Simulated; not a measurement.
This script for a scan of one input key of Li3Zn, space group P6_3/mmc with the DFT code, driven from Python holds a mistake.

Contents of `li3zn.extxyz`:
```text
8
Lattice="5.69645225 0.0 0.0 -2.84822612 4.93327236 0.0 0.0 0.0 4.61222119" Properties=species:S:1:pos:R:3 pbc="T T T"
Li    0.26383203    4.18956554    2.11777466
Li   -1.13421865    4.18956554    2.11777466
Li    4.16317635    1.15822801    2.11777466
Li    1.90987686    0.41452119    0.70592489
Li    3.30792754    0.41452119    0.70592489
Li   -1.98946746    3.44585871    0.70592489
Zn    2.99641421    3.17911961    0.70592489
Zn   -0.82270514    1.42496711    2.11777466
```

The script, `li3zn_edit.py`:
```python
# -*- coding: utf-8 -*-
import dft as az

KMESH = (4, 4, 5)
SMEARING = "methfessel_paxton"
MAX_ITERATIONS = 65


def main():
    system = az.Crystal.from_extxyz("li3zn.extxyz")

    calc = (
        system.calculation()
        .kpoints(*KMESH)
        .functional(az.Functional.PBESOL)
        .occupations(SMEARING)
        .basis(34 * az.Ry)
        .scf(max_iterations=MAX_ITERATIONS)
        .band_table()
    )
    typed = calc.input()
    rows = []
    for value in [4, 6, 9]:
        edited = typed.set(az.key.basis.ecutrho_ratio, value)
        report = az.Session.from_dict(edited).plan().execute().report
        rows.append((value, report["free_energy_ev"], report["n_iterations"], len(report["eigenvalues_ev"][0]) if "eigenvalues_ev" in report else 0))
    for row in rows:
        print("; ".join(f"{name} = {round(v, 4) if isinstance(v, float) else v}" for name, v in zip(["density ratio", "F eV", "iterations", "bands listed"], row)))


if __name__ == "__main__":
    main()
```

```console
$ python li3zn_edit.py
density ratio = 4; F eV = -7692.5123; iterations = 12; bands listed = 29
density ratio = 6; F eV = -7692.5122; iterations = 12; bands listed = 29
density ratio = 9; F eV = -7692.5122; iterations = 12; bands listed = 29
```

No error stopped it. What is wrong with the input all the same?

The change:

```diff
--- li3zn.extxyz
+++ li3zn.extxyz
@@ -3,8 +3,8 @@
-Li    0.26383203    4.18956554    2.11777466
-Li   -1.13421865    4.18956554    2.11777466
-Li    4.16317635    1.15822801    2.11777466
-Li    1.90987686    0.41452119    0.70592489
-Li    3.30792754    0.41452119    0.70592489
-Li   -1.98946746    3.44585871    0.70592489
-Zn    2.99641421    3.17911961    0.70592489
-Zn   -0.82270514    1.42496711    2.11777466
+Li    1.47093853    0.84924675    3.45916589
+Li    4.22551372    0.84924675    3.45916589
+Li    2.84822612    3.23477885    3.45916589
+Li    1.37728760    4.08402560    1.15305530
+Li   -1.37728760    4.08402560    1.15305530
+Li   -0.00000000    1.69849351    1.15305530
+Zn    2.84822615    1.64442410    1.15305530
+Zn   -0.00000003    3.28884825    3.45916589
```

With that change:

```console
$ python li3zn_edit.py
density ratio = 4; F eV = -7780.4292; iterations = 7; bands listed = 29
density ratio = 6; F eV = -7780.4292; iterations = 7; bands listed = 29
density ratio = 9; F eV = -7780.4292; iterations = 7; bands listed = 29
```

Reading the output:
- Total energies depend on the potentials; only differences at equal settings carry meaning. A total without «per atom» is that of the whole cell that was run.
- For a metal this k-point mesh is coarse: on a finer one energies can move by several to tens of meV an atom and pressures by half a GPa or more, differences at one mesh by less.
- The structure comes from a database of computed cells and needn't be a stable or known phase.
- Wall time of the script: 10 s on 1 thread of Arm Neoverse V1 (shared host), peak memory 0.52 GiB.
